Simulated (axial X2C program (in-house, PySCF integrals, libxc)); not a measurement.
# IAl: bond curves with and without spin–orbit coupling

Aim: find the lowest determinant of IAl, scan the bond at several levels and fit the constants, once spin-free and once with spin–orbit coupling.

Method: all-electron X2C, I dyall-cv3z, Al dyall-v3z; program: an in-house X2C program for linear molecules on PySCF integrals.

All values are calculated.

**What was measured.**

Huber and Herzberg, Constants of Diatomic Molecules, 1979 reports, for the gas: bond length Re 2.5371 Å; harmonic wavenumber ωe 316.1 cm⁻¹.

The results are compared with them further down.

### Step 1. The job

task.json reads:

```json
{"zs": [53, 13], "q": 0, "bas": ["dyall-cv3z", "dyall-v3z"], "levels": ["PBE0", "HF", "r2SCAN"], "cc": true, "r0": 2.59, "thr": -2.0, "nmax": 90, "npts": 10, "nst": 2, "ntry": 6}
```

Keys: zs atomic numbers; q charge; bas basis sets; levels methods (HF also brings MP2); cc coupled cluster on or off; r0 starting distance in Å; thr threshold in hartree for freezing inner shells (an s shell follows its p shell); nmax most natural virtual spinors; npts points asked for on the curve; nst determinants followed; ntry starts of the search.

Command:

```bash
python so2c.py task.json out
```

Spin-free means the one-electron spin-free X2C Hamiltonian; two-component (2c) means X2C with spin–orbit coupling and atomic mean-field two-electron Coulomb and Gaunt terms. Basis: I dyall-cv3z contracted to [11s12p8d4f1g], Al dyall-v3z contracted to [8s8p2d1f]; Gaussian nuclei, density fitting. Masses: I 126.904 u, Al 26.982 u.

Notation: σ, π±, δ± give the projection m of an orbital's angular momentum (0, ±1, ±2), α and β its spin, Λ and M_S the sums; ω is the projection of a spinor's total angular momentum and Ω the sum. Logs are in hartree.

The results follow Hamiltonian by Hamiltonian and level by level.

### Step 2. State search with PBE0

Determinants are compared with PBE0 at 2.590 Å.

Spin-free determinants:

| ΔE (eV) | state | open shells |
| --- | --- | --- |
| 0.00 | M_S = 0, Λ = 0 | closed shell |
| 2.58 | M_S = 1, Λ = 1 | beyond closed shells: σα, π+α |
| 3.16 | M_S = 0, Λ = 1 | beyond closed shells: σα, π+β |
| 4.55 | M_S = 1, Λ = 0 | beyond closed shells: π+α, π+β, 2 × π-α |
| 4.55 | M_S = 1, Λ = 2 | beyond closed shells: 2 × π+α, π+β, π-α |
| 4.62 | M_S = 0, Λ = 2 | beyond closed shells: π+α, 2 × π+β, π-α |

Two-component determinants:

| ΔE (eV) | state | open shells |
| --- | --- | --- |
| 0.00 | Ω = 0 | closed shell |
| 2.58 | Ω = 2 | excess of +ω over −ω: ω = 1/2, ω = 3/2 |
| 3.08 | Ω = 1 | excess of +ω over −ω: 2 × ω = 1/2 |
| 3.14 | Ω = 1 | excess of +ω over −ω: ω = -1/2, ω = 3/2 |
| 4.23 | Ω = 1 | excess of +ω over −ω: ω = -1/2, ω = 3/2 |
| 4.27 | Ω = 3 | excess of +ω over −ω: 2 × ω = 3/2 |
| 4.30 | Ω = 2 | excess of +ω over −ω: ω = 1/2, ω = 3/2 |

### Step 3. PBE0, spin-free

State followed: M_S = 0, Λ = 0 (closed shell). The scan is laid around 2.569 Å, a first estimate of the minimum, and this SCF restarts from the orbitals of the search.

The SCF at the reference distance of 2.569 Å:

```text
spin-free X2C-1e  PBE0
basis functions 173  fitting functions 937  grid points 5081
iter        total energy     max residual
   1      -7358.087574489     1.57e+00
   2      -7358.162740444     4.58e-03
   3      -7358.162779362     3.65e-03
   4      -7358.162787294     2.35e-04
   5      -7358.162788050     3.48e-04
   6      -7358.162788361     4.43e-05
   7      -7358.162788379     2.81e-05
   8      -7358.162788384     4.79e-06
converged
one-electron -10376.45030878  Coulomb 3077.85367389  exact exchange -49.62102042  xc functional -151.86926633  nuclear repulsion 141.92413325
```

Along the bond, energies from the lowest point:

```tsv
R (Å)	E (eV)	μ (D)	HOMO (eV)	LUMO (eV)	iterations
2.235	0.6304	-0.30	-6.23	-1.55	20
2.338	0.2543	0.36	-6.42	-1.68	13
2.415	0.0970	0.87	-6.55	-1.77	12
2.492	0.0183	1.38	-6.67	-1.87	11
2.569	0.0000	1.91	-6.77	-1.97	8
2.659	0.0354	2.51	-6.87	-2.08	12
2.749	0.1151	3.12	-6.94	-2.19	11
2.864	0.2629	3.89	-6.99	-2.33	12
3.006	0.4850	4.81	-6.85	-2.51	11
3.211	0.8459	6.10	-6.55	-2.75	12
```

Dipoles are positive if Al is the positive end.

Outer orbitals at the reference distance:

| symmetry | occupied | ε (eV) | atomic character |
| --- | --- | --- | --- |
| σα | yes | -18.83 | 82% I s, 8% Al p, 5% Al s |
| σα | yes | -10.33 | 49% I p, 44% Al s, 4% I s |
| π+α | yes | -7.69 | 89% I p, 7% Al p, 4% Al d |
| π-α | yes | -7.69 | 89% I p, 7% Al p, 4% Al d |
| σα | yes | -6.77 | 40% Al s, 30% I p, 26% Al p |
| π+α | no | -1.97 | 89% Al p, 6% I p, 4% I d |
| π-α | no | -1.97 | 89% Al p, 6% I p, 4% I d |
| σα | no | -0.11 | 62% Al p, 16% Al d, 8% I p |
| σα | no | 1.40 | 77% Al s, 12% I d, 3% I s |

PBE0 fields in the half plane through the axis: z from -2.4 to 4.8 Å across, distance from the axis 0.15 to 2.25 Å upwards; I lies at z = 0 and Al at z = 2.569 Å; the ELF is damped to zero where the density is low.

log10 density (e/bohr³). Ten even steps from ' ' (-4.32 ) to '@' (1.84 ):
```
      ....::::::::::::::::::....::::::........    
    ....::::----------::::::::::::::::::::::....  
  ....::::------------------------------::::::....
....::----==============--------------------::::..
..::::--======++++++++==================------::::
..::----==++++++**++++++==================----::::
..::--====++**######**++++====++****++======----::
::::--====++**%%@@%%**++++====**%%%%**++====----::
```

ELF. Ten even steps from '0' (0.00 ) to '9' (1.00 ):
```
0000122333310000124442100
0001245555532001368887510
0013466777653112589999861
0024677887765323689999995
0135787766776433468999998
0246775222477630001899999
1357752575257611661299999
1357744676337605876089999
```

Re = 2.558 Å, ωe = 311 cm⁻¹, ωexe = 0.921 cm⁻¹, Be = 0.1158 cm⁻¹, De = 3.90 eV, μ = 1.83 D.

### Step 4. HF, spin-free

Output at 2.569 Å:

```text
spin-free X2C-1e  HF
basis functions 173  fitting functions 937  grid points 5081
iter        total energy     max residual
   1      -7355.156583312     3.50e-01
   2      -7355.178756747     6.88e-03
   3      -7355.179340779     7.57e-03
   4      -7355.179410864     1.49e-03
   5      -7355.179420486     3.16e-04
   6      -7355.179421440     1.73e-04
   7      -7355.179421591     4.70e-05
   8      -7355.179421607     1.03e-05
   9      -7355.179421608     2.19e-06
converged
one-electron -10375.32735808  Coulomb 3076.78369169  exact exchange -198.55988847  xc functional 0.00000000  nuclear repulsion 141.92413325
```

Re = 2.583 Å, ωe = 302 cm⁻¹, ωexe = 0.984 cm⁻¹, Be = 0.1136 cm⁻¹, De = 2.84 eV, μ = 2.24 D.

### Step 5. r2SCAN, spin-free

The SCF at the reference distance of 2.569 Å:

```text
spin-free X2C-1e  r2SCAN
basis functions 173  fitting functions 937  grid points 5081
iter        total energy     max residual
   1      -7358.601079676     2.16e-01
   2      -7358.603599017     3.36e-03
   3      -7358.603748445     9.59e-03
   4      -7358.603759357     6.65e-04
   5      -7358.603766082     2.04e-03
   6      -7358.603767080     3.15e-04
   7      -7358.603767213     1.72e-04
   8      -7358.603767226     5.68e-05
   9      -7358.603767226     4.42e-06
converged
one-electron -10375.96024593  Coulomb 3077.36991289  exact exchange 0.00000000  xc functional -201.93756744  nuclear repulsion 141.92413325
```

Re = 2.560 Å, ωe = 310 cm⁻¹, ωexe = 0.902 cm⁻¹, Be = 0.1156 cm⁻¹, De = 3.93 eV, μ = 1.64 D.

### Step 6. Correlated methods, spin-free

Correlated methods: 10 electrons correlated (frozen shells, counted by type: I 4 s, 3 p, 2 d; Al 2 s, 1 p), 218 virtual spinors in MP2, 90 natural virtuals in coupled cluster.

Output of the correlated part at 2.569 Å:

```text
correlated 10  virtual 218  natural virtual 90  E(MP2) -0.193774682  MP2 remainder -0.005265484
iter   CCSD correlation   residual
   1     -0.205067313   1.27e-01
   2     -0.212437079   5.24e-02
   3     -0.213399375   1.88e-02
   4     -0.213396484   6.07e-03
   5     -0.213408034   1.38e-03
   6     -0.213403320   4.88e-04
   7     -0.213403095   1.59e-04
   8     -0.213404350   5.66e-05
   9     -0.213404031   2.15e-05
  10     -0.213404013   7.76e-06
(T) -0.009225120  T1 0.0192  D1 0.0239  max T2 0.091
```

T1 in the output is the amplitude norm over the root of the electron number; divide by √2 for the Lee–Taylor value.

MP2: Re = 2.555 Å, ωe = 319 cm⁻¹, Be = 0.1161 cm⁻¹, De = 3.92 eV.

CCSD: Re = 2.559 Å, ωe = 317 cm⁻¹, ωexe = 0.991 cm⁻¹, Be = 0.1157 cm⁻¹, De = 3.69 eV. T1 at Re = 0.014 (Lee–Taylor, the printed value over √2).

CCSD(T): Re = 2.558 Å, ωe = 317 cm⁻¹, ωexe = 0.985 cm⁻¹, Be = 0.1158 cm⁻¹, De = 3.80 eV. T1 at Re = 0.014 (Lee–Taylor, the printed value over √2).

### Step 7. The spin-free curves together

Energy (eV) of the followed determinant, spin-free, from each level's lowest point:

```tsv
R (Å)	PBE0	HF	MP2	CCSD	CCSD(T)	r2SCAN
2.235	0.630	0.716	0.645	n/a	n/a	0.637
2.338	0.254	0.307	0.257	0.265	0.264	0.258
2.415	0.097	0.130	0.096	0.101	0.100	0.099
2.492	0.018	0.034	0.017	0.019	0.019	0.019
2.569	0.000	0.000	0.000	0.000	0.000	0.000
2.659	0.035	0.019	0.039	0.036	0.037	0.034
2.749	0.115	0.084	0.124	0.118	0.120	0.113
2.864	0.263	0.214	0.278	0.269	0.272	0.259
3.006	0.485	0.416	0.510	n/a	n/a	0.478
3.211	0.846	0.749	0.883	n/a	n/a	0.834
```

### Step 8. PBE0, 2c

State followed: Ω = 0 (closed shell). The scan is laid around 2.569 Å, a first estimate of the minimum, and this SCF restarts from the orbitals of the search.

The SCF at the reference distance of 2.569 Å:

```text
two-component X2C + atomic mean field  PBE0
basis functions 173  fitting functions 937  grid points 5081
iter        total energy     max residual
   1      -7355.083586944     1.33e+00
   2      -7355.158973851     3.89e-03
   3      -7355.159012767     3.09e-03
   4      -7355.159020696     2.24e-04
   5      -7355.159021459     2.97e-04
   6      -7355.159021773     3.95e-05
   7      -7355.159021792     2.51e-05
   8      -7355.159021796     4.12e-06
converged
one-electron -10367.49811557  Coulomb 3076.14905279  exact exchange -49.59210809  xc functional -151.78634004  nuclear repulsion 141.92413325  atomic mean-field constant -4.35564414
```

Along the bond, energies from the lowest point:

```tsv
R (Å)	E (eV)	μ (D)	HOMO (eV)	LUMO (eV)	iterations
2.235	0.6396	-0.33	-6.21	-1.58	21
2.338	0.2605	0.33	-6.39	-1.70	12
2.415	0.1011	0.83	-6.51	-1.80	12
2.492	0.0204	1.34	-6.62	-1.89	11
2.569	0.0000	1.86	-6.71	-1.98	8
2.659	0.0331	2.46	-6.78	-2.09	12
2.749	0.1106	3.06	-6.81	-2.20	11
2.864	0.2556	3.82	-6.79	-2.34	11
3.006	0.4742	4.72	-6.57	-2.51	11
3.211	0.8302	5.98	-6.26	-2.74	12
```

Dipoles are positive if Al is the positive end.

Outer spinors at the reference distance:

```csv
ω,occupied,ε (eV),atomic character,λ mixture
1/2,yes,-18.84,"82% I s, 8% Al p, 5% Al s",100% σ
1/2,yes,-10.38,"51% I p, 42% Al s, 4% I s","98% σ, 2% π"
1/2,yes,-8.06,"84% I p, 6% Al p, 5% Al s","93% π, 7% σ"
3/2,yes,-7.40,"88% I p, 8% Al p, 4% Al d",100% π
1/2,yes,-6.71,"37% Al s, 33% I p, 26% Al p","95% σ, 5% π"
1/2,no,-1.98,"90% Al p, 5% I p, 4% I d",100% π
3/2,no,-1.93,"88% Al p, 7% I p, 4% I d",100% π
1/2,no,-0.11,"62% Al p, 16% Al d, 8% I p",100% σ
1/2,no,1.40,"77% Al s, 12% I d, 3% I s",100% σ
```

PBE0 fields in the half plane through the axis: z from -2.4 to 4.8 Å across, distance from the axis 0.15 to 2.25 Å upwards; I lies at z = 0 and Al at z = 2.569 Å; the ELF is damped to zero where the density is low.

log10 density (e/bohr³). Ten even steps from '0' (-4.32 ) to '9' (1.84 ):
```
0001122222222211222111100
0011223333322222222222110
0112233333333333333322211
1123334444443333333333221
1223444555444444444433322
1233455565554444444443322
1234456777655445665444332
2234456898655446886544332
```

ELF. Ten even steps from '0' (0.00 ) to '9' (1.00 ):
```
0000122333310000124442100
0001245555532001357887510
0013466777653112589999861
0024677887765323689999985
0135777766776433468999998
0246775222477630001899999
1357752575257611661299999
1357744676337605876089999
```

Re = 2.561 Å, ωe = 310 cm⁻¹, ωexe = 0.925 cm⁻¹, Be = 0.1155 cm⁻¹, De = 3.64 eV, μ = 1.81 D.

### Step 9. HF, 2c

The SCF at the reference distance of 2.569 Å:

```text
two-component X2C + atomic mean field  HF
basis functions 173  fitting functions 937  grid points 5081
iter        total energy     max residual
   1      -7352.149006027     4.09e-01
   2      -7352.171178556     6.87e-03
   3      -7352.171767452     8.91e-03
   4      -7352.171839614     1.64e-03
   5      -7352.171849826     3.94e-04
   6      -7352.171850948     2.26e-04
   7      -7352.171851133     5.17e-05
   8      -7352.171851157     1.39e-05
   9      -7352.171851159     5.05e-06
  10      -7352.171851160     1.64e-06
converged
one-electron -10366.37396572  Coulomb 3075.07768957  exact exchange -198.44406412  xc functional 0.00000000  nuclear repulsion 141.92413325  atomic mean-field constant -4.35564414
```

Re = 2.586 Å, ωe = 301 cm⁻¹, ωexe = 0.981 cm⁻¹, Be = 0.1133 cm⁻¹, De = 2.49 eV, μ = 2.22 D.

### Step 10. r2SCAN, 2c

The SCF at the reference distance of 2.569 Å:

```text
two-component X2C + atomic mean field  r2SCAN
basis functions 173  fitting functions 937  grid points 5081
iter        total energy     max residual
   1      -7355.589802783     2.19e-01
   2      -7355.592405651     3.38e-03
   3      -7355.592553336     9.35e-03
   4      -7355.592563575     6.41e-04
   5      -7355.592570550     1.96e-03
   6      -7355.592571479     3.09e-04
   7      -7355.592571621     1.74e-04
   8      -7355.592571634     5.77e-05
   9      -7355.592571635     4.28e-06
converged
one-electron -10367.00610871  Coulomb 3075.66331324  exact exchange 0.00000000  xc functional -201.81826528  nuclear repulsion 141.92413325  atomic mean-field constant -4.35564414
```

Re = 2.563 Å, ωe = 309 cm⁻¹, ωexe = 0.906 cm⁻¹, Be = 0.1153 cm⁻¹, De = 3.81 eV, μ = 1.62 D.

### Step 11. MP2 and beyond, 2c

Correlated methods: 10 electrons correlated (frozen shells, counted by type: I 4 s, 3 p, 2 d; Al 2 s, 1 p), 218 virtual spinors in MP2, 90 natural virtuals in coupled cluster.

Output of the correlated part at 2.569 Å:

```text
correlated 10  virtual 218  natural virtual 90  E(MP2) -0.193297212  MP2 remainder -0.005269102
iter   CCSD correlation   residual
   1     -0.204581675   1.27e-01
   2     -0.211936433   5.22e-02
   3     -0.212873910   1.86e-02
   4     -0.212871715   6.03e-03
   5     -0.212882971   1.38e-03
   6     -0.212878188   5.05e-04
   7     -0.212878060   1.83e-04
   8     -0.212879446   7.94e-05
   9     -0.212879039   3.90e-05
  10     -0.212879057   1.92e-05
(T) -0.009152065  T1 0.0191  D1 0.0249  max T2 0.089
```

MP2: Re = 2.558 Å, ωe = 317 cm⁻¹, Be = 0.1158 cm⁻¹, De = 3.63 eV.

CCSD: Re = 2.561 Å, ωe = 315 cm⁻¹, ωexe = 0.993 cm⁻¹, Be = 0.1155 cm⁻¹, De = 3.40 eV. T1 at Re = 0.013 (Lee–Taylor, the printed value over √2).

CCSD(T): Re = 2.561 Å, ωe = 316 cm⁻¹, ωexe = 0.988 cm⁻¹, Be = 0.1156 cm⁻¹, De = 3.51 eV. T1 at Re = 0.013 (Lee–Taylor, the printed value over √2).

### Step 12. The 2c curves together

Energy (eV) of the followed determinant, 2c, from each level's lowest point:

```tsv
R (Å)	PBE0	HF	MP2	CCSD	CCSD(T)	r2SCAN
2.235	0.640	0.725	0.653	n/a	n/a	0.646
2.338	0.261	0.313	0.263	0.271	0.269	0.264
2.415	0.101	0.133	0.100	0.105	0.104	0.103
2.492	0.020	0.036	0.019	0.021	0.021	0.021
2.569	0.000	0.000	0.000	0.000	0.000	0.000
2.659	0.033	0.017	0.037	0.034	0.035	0.032
2.749	0.111	0.080	0.120	0.114	0.116	0.109
2.864	0.256	0.208	0.272	0.263	0.266	0.252
3.006	0.474	0.407	0.501	n/a	n/a	0.468
3.211	0.830	0.738	0.872	n/a	n/a	0.820
```

The whole job took 1.9 min on 1 thread of AMD EPYC 7R43 (Zen 3), shared host; peak memory 0.63 GiB.

### Step 13. Results

Lowest determinant that the search found at its distance, spin-free: M_S = 0, Λ = 0 (closed shell).

Lowest determinant that the search found at its distance, 2c: Ω = 0 (closed shell).

| Hamiltonian | level | Re (Å) | ωe (cm⁻¹) | De (eV) | μ (D) |
| --- | --- | --- | --- | --- | --- |
| spin-free | PBE0 | 2.558 | 311 | 3.90 | 1.83 |
| spin-free | HF | 2.583 | 302 | 2.84 | 2.24 |
| spin-free | MP2 | 2.555 | 319 | 3.92 | n/a |
| spin-free | CCSD | 2.559 | 317 | 3.69 | n/a |
| spin-free | CCSD(T) | 2.558 | 317 | 3.80 | n/a |
| spin-free | r2SCAN | 2.560 | 310 | 3.93 | 1.64 |
| 2c | PBE0 | 2.561 | 310 | 3.64 | 1.81 |
| 2c | HF | 2.586 | 301 | 2.49 | 2.22 |
| 2c | MP2 | 2.558 | 317 | 3.63 | n/a |
| 2c | CCSD | 2.561 | 315 | 3.40 | n/a |
| 2c | CCSD(T) | 2.561 | 316 | 3.51 | n/a |
| 2c | r2SCAN | 2.563 | 309 | 3.81 | 1.62 |

Dipoles are positive if Al is the positive end.

Measured (Huber and Herzberg, Constants of Diatomic Molecules, 1979): Re = 2.537102 Å, ωe = 316.1 cm⁻¹.

Differences from the measured constants (2c results):

```tsv
level	Re (mÅ)	ωe (%)
PBE0	+24	-2.0
HF	+49	-4.7
MP2	+20	+0.4
CCSD	+24	-0.3
CCSD(T)	+23	0.0
r2SCAN	+26	-2.3
```

Time per point (s) on 1 thread of AMD EPYC 7R43 (Zen 3), shared host (2c runs; CCSD comes with the CCSD(T) run); the times are rough: PBE0 0.61, HF 0.35, MP2 0.48, CCSD(T) 4.1, r2SCAN 0.63.

What this shows: Judged by the measured constants: best bond length MP2 (+20 mÅ), worst HF (+49 mÅ); best wavenumber CCSD(T) (0.0 %), worst HF (-4.7 %). At CCSD(T), going from spin-free to two-component changes Re by +3 mÅ, ωe by -0.4 %; the spin-free picture holds up (part of it comes from the scalar share of the two-electron terms). De moves by -0.29 eV; both De rest on single-determinant atoms, which can miss part of an open shell's spin–orbit lowering.

De refers to I + Al, each in the lowest determinant found, which need not be this curve's own limit. Each curve is one determinant whose occupation by symmetry is held fixed; it was picked as the lowest of a PBE0 search that is not exhaustive. Closed shells are restricted here (equal orbitals for both partners), which fails at long range if the bond breaks into open shells. De is counted from the lowest determinant-based energies of the atoms at the same level, without counterpoise correction. Coupled cluster ran in a truncated set of natural virtual spinors; the MP2 energy of the rest was added. The meta-GGAs lack a current-density term, which matters for open shells with orbital currents, atoms included.
